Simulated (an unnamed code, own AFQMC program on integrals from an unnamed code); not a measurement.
# The silicon atom (triplet): AFQMC on the coupled-cluster ladder, def2-TZVPP

How near does AFQMC come to the top of the ladder for the silicon atom (triplet)?

Method: def2-TZVPP, frozen cores; program: unnamed code, Gaussian basis, and an in-house AFQMC program on its integrals; all values are calculated.

Plan: Full CI; PBE (unrestricted); r2SCAN (unrestricted); PBE0 (unrestricted); B3LYP (unrestricted); CCSD(T) on UHF; wB97M-V (unrestricted); B2PLYP (unrestricted); Full CI; Full CI (quintet); CCSDT(Q) on UHF; Phaseless AFQMC, CISD trial on UHF; Phaseless AFQMC, single-determinant trial on UHF; Free-projection AFQMC, CISD trial on UHF.

### Step 1. The atom

A free atom, in its lowest state of this spin that the program finds.

1 atom, charge 0, spin multiplicity 3.

### Step 2. Full CI

File in.yaml:

```yaml
crystal:
  periodic: [false, false, false]
  atoms:
    - {symbol: Si, position_ang: [0.000000, 0.000000, 0.000000]}
basis:
  gaussian: {orbitals: def2-TZVPP}
magnetization: {spin_polarized: false, initial_magnetization: 2}
correlation: {method: fci, electrons: outside_noble_gas}
```

The run is started by

```sh
$ dft run in.yaml --threads 1 --pin off --events-out ev --progress --plain --max-ram 24576MiB --backend cuda --devices 0, --max-vram 18GiB
```

Output:

```text
Functional definition: HF
  name "HF"
  cite "Fock, Z. Phys. 61, 126 (1930) doi:10.1007/BF01340294"
  parent pbe
  exchange = exact_x
  correlation = 0
376 factors; integrals over basis functions are off by at most 3.9e-8 eV
mean field evaluation 1: about -7859.6290 eV, gradient 3.8e0 eV
mean field evaluation 2: about -7859.6290 eV, gradient 3.8e0 eV
mean field evaluation 4: about -7859.9149 eV, gradient 4.6e-1 eV
mean field evaluation 8: about -7859.9159 eV, gradient 4.4e-5 eV
mean field evaluation 16: about -7859.9156 eV, gradient 2.5e-1 eV
mean field evaluation 32: about -7859.9159 eV, gradient 1.9e-3 eV
mean field -7859.91590832 eV, -288.8465819883 hartree, gradient 7.6e-7 eV, S^2 2.000000; 3 other end points of the search recorded, 0 dependent functions left out
5 core orbitals not correlated: weight in the atoms' cores, before any rotation towards them, 1.000 or more for the frozen orbitals, at most 0.000 for the correlated occupied ones
reference -7859.91590832 eV, -288.8465819883 hartree; 3, 1 occupied and 34, 36 virtual orbitals, 376 factors
state -7862.14406791 eV, -288.9284653430 hartree
Total energy: -7862.14406791 eV, -288.9284653430 hartree
```

Run time: 6.5 s. Hardware: 1 × NVIDIA H100 80GB HBM3 with 1 thread of AMD EPYC 7R13 (Zen 3), shared host; peak host memory 1.5 GiB.

From the report: 55,224 determinants, symmetry B2g.

### Step 3. PBE (unrestricted)

File in.yaml:

```yaml
crystal:
  periodic: [false, false, false]
  atoms:
    - {symbol: Si, position_ang: [0.000000, 0.000000, 0.000000]}
basis:
  gaussian: {orbitals: def2-TZVPP}
magnetization: {spin_polarized: true, initial_magnetization: 2}
hamiltonian: {xc: {name: PBE}}
output: {orbitals: {seedname: orbitals}}
```

The run is started by

```sh
$ dft run in.yaml --threads 1 --pin off --events-out ev --progress --plain --max-ram 8192MiB --backend cpu
```

Output:

```text
Functional definition: PBE
  name "PBE"
  cite "Perdew, Burke & Ernzerhof, Phys. Rev. Lett. 77, 3865 (1996) doi:10.1103/PhysRevLett.77.3865"
  parent pbe
  parameter kappa = 0.804
  parameter beta = 0.06672455060314922
  exchange = pbe_x(kappa = kappa, mu = beta*pi^2/3)
  correlation = pbe_c(beta = beta)
288 factors; their error is unknown
mean field evaluation 1: about -7870.0567 eV, gradient 3.3e0 eV
mean field evaluation 2: about -7870.1506 eV, gradient 2.0e0 eV
mean field evaluation 4: about -7870.1725 eV, gradient 7.1e-2 eV
mean field evaluation 8: about -7870.1558 eV, gradient 3.6e-4 eV
mean field evaluation 16: about -7870.1558 eV, gradient 8.6e-5 eV
mean field -7870.15583563 eV, -289.2228923763 hartree, gradient 2.8e-5 eV, S^2 2.003936; 1 other end points of the search recorded, 0 dependent functions left out
reference -7870.15585987 eV, -289.2228932670 hartree; 8, 6 occupied and 34, 36 virtual orbitals, 288 factors
Total energy: -7870.15585987 eV, -289.2228932670 hartree
```

It took 0.48 s on 1 thread of AMD EPYC 7R13 (Zen 3), shared host; peak memory 1.5 GiB.

From the report: ⟨S²⟩ of the determinant 2.004 (pure triplet: 2.00).

### Step 4. r2SCAN (unrestricted)

in.yaml, as its differences from that of step 3:

```diff
@@ -7,3 +7,2 @@
 magnetization: {spin_polarized: true, initial_magnetization: 2}
-hamiltonian: {xc: {name: PBE}}
-output: {orbitals: {seedname: orbitals}}
+hamiltonian: {xc: {name: r2SCAN}}
```

The command is unchanged.

Output:

```text
Functional definition: r2SCAN
  name "r2SCAN"
  cite "Furness, Kaplan, Ning, Perdew & Sun, J. Phys. Chem. Lett. 11, 8208 (2020) doi:10.1021/acs.jpclett.0c02405"
  cite "Furness, Kaplan, Ning, Perdew & Sun, J. Phys. Chem. Lett. 11, 9248 (2020) doi:10.1021/acs.jpclett.0c03077"
  parent r2scan
  parameter k0 = 0.174
  parameter k1 = 0.065
  parameter a1 = 4.9479
  exchange = r2scan_x(k0 = k0, k1 = k1, a1 = a1)
  correlation = r2scan_c
288 factors; their error is unknown
mean field evaluation 1: about -7873.2746 eV, gradient 3.4e0 eV
mean field evaluation 2: about -7873.3830 eV, gradient 1.5e0 eV
mean field evaluation 4: about -7873.3941 eV, gradient 6.7e-2 eV
mean field evaluation 8: about -7873.3770 eV, gradient 1.2e-3 eV
mean field evaluation 16: about -7873.3770 eV, gradient 3.8e-2 eV
mean field -7873.37699422 eV, -289.3412677712 hartree, gradient 1.6e-5 eV, S^2 2.009757; 1 other end points of the search recorded, 0 dependent functions left out
reference -7873.37700366 eV, -289.3412681180 hartree; 8, 6 occupied and 34, 36 virtual orbitals, 288 factors
Total energy: -7873.37700366 eV, -289.3412681180 hartree
```

Wall time 1.2 s (1 thread of AMD EPYC 7R13 (Zen 3), shared host); peak memory 1.5 GiB.

From the report: ⟨S²⟩ of the determinant 2.010 (pure triplet: 2.00).

### Step 5. PBE0 (unrestricted)

in.yaml, as its differences from that of step 4:

```diff
@@ -7,2 +7,3 @@
 magnetization: {spin_polarized: true, initial_magnetization: 2}
-hamiltonian: {xc: {name: r2SCAN}}
+hamiltonian: {xc: {name: PBE0}}
+output: {orbitals: {seedname: orbitals}}
```

The command is unchanged.

Output:

```text
Functional definition: PBE0
  name "PBE0"
  cite "Adamo & Barone, J. Chem. Phys. 110, 6158 (1999) doi:10.1063/1.478522"
  cite "Perdew, Burke & Ernzerhof, Phys. Rev. Lett. 77, 3865 (1996) doi:10.1103/PhysRevLett.77.3865"
  parent pbe
  parameter a = 0.25
  parameter kappa = 0.804
  parameter beta = 0.06672455060314922
  exchange = (1 - a)*pbe_x(kappa = kappa, mu = beta*pi^2/3) + a*exact_x
  correlation = pbe_c(beta = beta)
291 factors; their error is unknown
mean field evaluation 1: about -7870.7889 eV, gradient 2.7e0 eV
mean field evaluation 2: about -7870.8586 eV, gradient 9.9e-1 eV
mean field evaluation 4: about -7870.8641 eV, gradient 5.0e-2 eV
mean field evaluation 8: about -7870.8793 eV, gradient 7.2e-4 eV
mean field -7870.87929353 eV, -289.2494789636 hartree, gradient 5.1e-5 eV, S^2 2.005635; 0 other end points of the search recorded, 0 dependent functions left out
reference -7870.87931182 eV, -289.2494796358 hartree; 8, 6 occupied and 34, 36 virtual orbitals, 291 factors
Total energy: -7870.87931182 eV, -289.2494796358 hartree
```

Run time: 0.34 s. Hardware: 1 thread of AMD EPYC 7R13 (Zen 3), shared host; peak memory 1.5 GiB.

From the report: ⟨S²⟩ of the determinant 2.006 (pure triplet: 2.00).

### Step 6. B3LYP (unrestricted)

in.yaml, as its differences from that of step 5:

```diff
@@ -7,3 +7,2 @@
 magnetization: {spin_polarized: true, initial_magnetization: 2}
-hamiltonian: {xc: {name: PBE0}}
-output: {orbitals: {seedname: orbitals}}
+hamiltonian: {xc: {name: B3LYP}}
```

Same command.

Output (excerpt; [...] marks lines left out):

```text
Functional definition: B3LYP
  name "B3LYP"
  cite "Stephens, Devlin, Chabalowski & Frisch, J. Phys. Chem. 98, 11623 (1994) doi:10.1021/j100096a001"
  cite "Becke, Phys. Rev. A 38, 3098 (1988) doi:10.1103/PhysRevA.38.3098"
  cite "Lee, Yang & Parr, Phys. Rev. B 37, 785 (1988) doi:10.1103/PhysRevB.37.785"
  cite "Vosko, Wilk & Nusair, Can. J. Phys. 58, 1200 (1980) doi:10.1139/p80-159"
[...]
291 factors; their error is unknown
[...]
mean field -7874.75966606 eV, -289.3920800238 hartree, gradient 2.6e-5 eV, S^2 2.003924; 1 other end points of the search recorded, 0 dependent functions left out
reference -7874.75980346 eV, -289.3920850734 hartree; 8, 6 occupied and 34, 36 virtual orbitals, 291 factors
Total energy: -7874.75980346 eV, -289.3920850734 hartree
```

It took 0.72 s on 1 thread of AMD EPYC 7R13 (Zen 3), shared host; peak memory 1.5 GiB.

From the report: ⟨S²⟩ of the determinant 2.004 (pure triplet: 2.00).

### Step 7. CCSD(T) on UHF

in.yaml, as its differences from that of step 6:

```diff
@@ -7,2 +7,2 @@
 magnetization: {spin_polarized: true, initial_magnetization: 2}
-hamiltonian: {xc: {name: B3LYP}}
+correlation: {method: ccsd_t, electrons: outside_noble_gas, hamiltonian_folder: ham}
```

The run is started by

```sh
$ dft run in.yaml --threads 1 --pin off --events-out ev --progress --plain --max-ram 24576MiB --backend cuda --devices 0, --max-vram 18GiB
```

Output (excerpt; [...] marks lines left out):

```text
Functional definition: HF
  name "HF"
  cite "Fock, Z. Phys. 61, 126 (1930) doi:10.1007/BF01340294"
  parent pbe
[...]
245 factors; integrals over basis functions are off by at most 1.4e-4 eV
[...]
mean field -7860.03177488 eV, -288.8508400060 hartree, gradient 9.8e-6 eV, S^2 2.015074; 6 other end points of the search recorded, 0 dependent functions left out
5 core orbitals not correlated: weight in the atoms' cores, before any rotation towards them, 1.000 or more for the frozen orbitals, at most 0.000 for the correlated occupied ones
reference -7860.03177488 eV, -288.8508400060 hartree; 3, 1 occupied and 34, 36 virtual orbitals, 245 factors
second order -1.52487911 eV of doubles, -0.00000000 eV of singles
cycle   1  -1.86437099 eV  change   -3.4e-1 eV  update   5.5e-2
[...]
cycle   9  -2.02379535 eV  change   -1.6e-7 eV  update   5.3e-7
perturbative correction -0.06772483 eV, -0.0024888415 hartree
Total energy: -7862.12329506 eV, -288.9277019549 hartree
```

Wall time 3.4 s (1 × NVIDIA H100 80GB HBM3 with 1 thread of AMD EPYC 7R13 (Zen 3), shared host); peak host memory 1.5 GiB.

From the report: ⟨S²⟩ of the determinant 2.015 (pure triplet: 2.00); correlation -2.0915 eV; T1 0.012; largest double amplitude 0.10.

This run also writes the integrals to the folder ham.

### Step 8. wB97M-V (unrestricted)

File in.yaml:

```yaml
crystal:
  periodic: [false, false, false]
  atoms:
    - {symbol: Si, position_ang: [0.000000, 0.000000, 0.000000]}
basis:
  gaussian: {orbitals: def2-TZVPP}
magnetization: {spin_polarized: true, initial_magnetization: 2}
hamiltonian: {xc: {name: wB97M-V}}
output: {orbitals: {seedname: orbitals}}
```

The run is started by

```sh
$ dft run in.yaml --threads 1 --pin off --events-out ev --progress --plain --max-ram 8192MiB --backend cpu
```

Output (excerpt; [...] marks lines left out):

```text
Functional definition: wB97M-V
  name "wB97M-V"
  cite "Mardirossian & Head-Gordon, J. Chem. Phys. 144, 214110 (2016) doi:10.1063/1.4952647"
  cite "Becke, J. Chem. Phys. 107, 8554 (1997) doi:10.1063/1.475007"
  cite "Vydrov & Van Voorhis, J. Chem. Phys. 133, 244103 (2010) doi:10.1063/1.3521275"
  # Of w^i u^j: cxij and so on, Table III.
[...]
  gx(w, u) = 1 - cx + cx01*u + cx10*w
  gss(w, u) = css00 + css04*u^4 + css10*w + css20*w^2 + css43*w^4*u^3
  gos(w, u) = cos00 + cos10*w + (cos20 + cos21*u)*w^2 + (cos60 + cos61*u)*w^6
[...]
      + integral(e_c_pw_mod_opposite_spin*gos(b97_w_opposite, b97_u_opposite)) + vv10(b, c)
291 factors; their error is unknown
52 factors; integrals over basis functions are off by at most 1.4e-4 eV
[...]
mean field -7873.68263455 eV, -289.3524998458 hartree, gradient 8.2e-5 eV, S^2 2.001467; 0 other end points of the search recorded, 0 dependent functions left out
reference -7873.68265817 eV, -289.3525007139 hartree; 8, 6 occupied and 34, 36 virtual orbitals, 291 factors
Total energy: -7873.68265817 eV, -289.3525007139 hartree
```

It took 1.1 s on 1 thread of AMD EPYC 7R13 (Zen 3), shared host; peak memory 1.5 GiB.

From the report: ⟨S²⟩ of the determinant 2.001 (pure triplet: 2.00).

### Step 9. B2PLYP (unrestricted)

in.yaml, as its differences from that of step 8:

```diff
@@ -7,3 +7,3 @@
 magnetization: {spin_polarized: true, initial_magnetization: 2}
-hamiltonian: {xc: {name: wB97M-V}}
-output: {orbitals: {seedname: orbitals}}
+hamiltonian: {xc: {name: B2PLYP}}
+correlation: {electrons: outside_noble_gas}
```

The command is unchanged.

Output (excerpt; [...] marks lines left out):

```text
Functional definition: B2PLYP
  name "B2PLYP"
  cite "Grimme, J. Chem. Phys. 124, 034108 (2006) doi:10.1063/1.2148954"
  cite "Becke, Phys. Rev. A 38, 3098 (1988) doi:10.1103/PhysRevA.38.3098"
  cite "Lee, Yang & Parr, Phys. Rev. B 37, 785 (1988) doi:10.1103/PhysRevB.37.785"
[...]
245 factors; integrals over basis functions are off by at most 1.4e-4 eV
[...]
mean field -7870.45326924 eV, -289.2338228598 hartree, gradient 7.1e-7 eV, S^2 2.007226; 0 other end points of the search recorded, 0 dependent functions left out
5 core orbitals not correlated: weight in the atoms' cores, before any rotation towards them, 1.000 or more for the frozen orbitals, at most 0.000 for the correlated occupied ones
reference -7870.45335616 eV, -289.2338260540 hartree; 3, 1 occupied and 34, 36 virtual orbitals, 245 factors
second order -1.96450829 eV of doubles, -0.00000000 eV of singles
Total energy: -7870.98377340 eV, -289.2533185280 hartree
```

It took 0.55 s on 1 thread of AMD EPYC 7R13 (Zen 3), shared host; peak memory 1.5 GiB.

From the report: ⟨S²⟩ of the determinant 2.007 (pure triplet: 2.00).

### Step 10. Full CI

File in.yaml:

```yaml
hamiltonian:
  integrals:
    folder: ../ham
correlation: {method: fci}
```

The run is started by

```sh
$ dft run in.yaml --threads 1 --pin off --events-out ev --progress --plain --max-ram 24576MiB --backend cuda --devices 0, --max-vram 18GiB
```

Output:

```text
Functional definition: HF
  name "HF"
  cite "Fock, Z. Phys. 61, 126 (1930) doi:10.1007/BF01340294"
  parent pbe
  exchange = exact_x
  correlation = 0
reference -7860.03177488 eV, -288.8508400060 hartree; 3, 1 occupied and 34, 36 virtual orbitals, 245 factors
state -7862.14618070 eV, -288.9285429865 hartree
Total energy: -7862.14618070 eV, -288.9285429865 hartree
```

It took 6 s on 1 × NVIDIA H100 80GB HBM3 with 1 thread of AMD EPYC 7R13 (Zen 3), shared host; peak host memory 1.5 GiB.

From the report: 35,906 determinants.

[end of part 1 of 2]
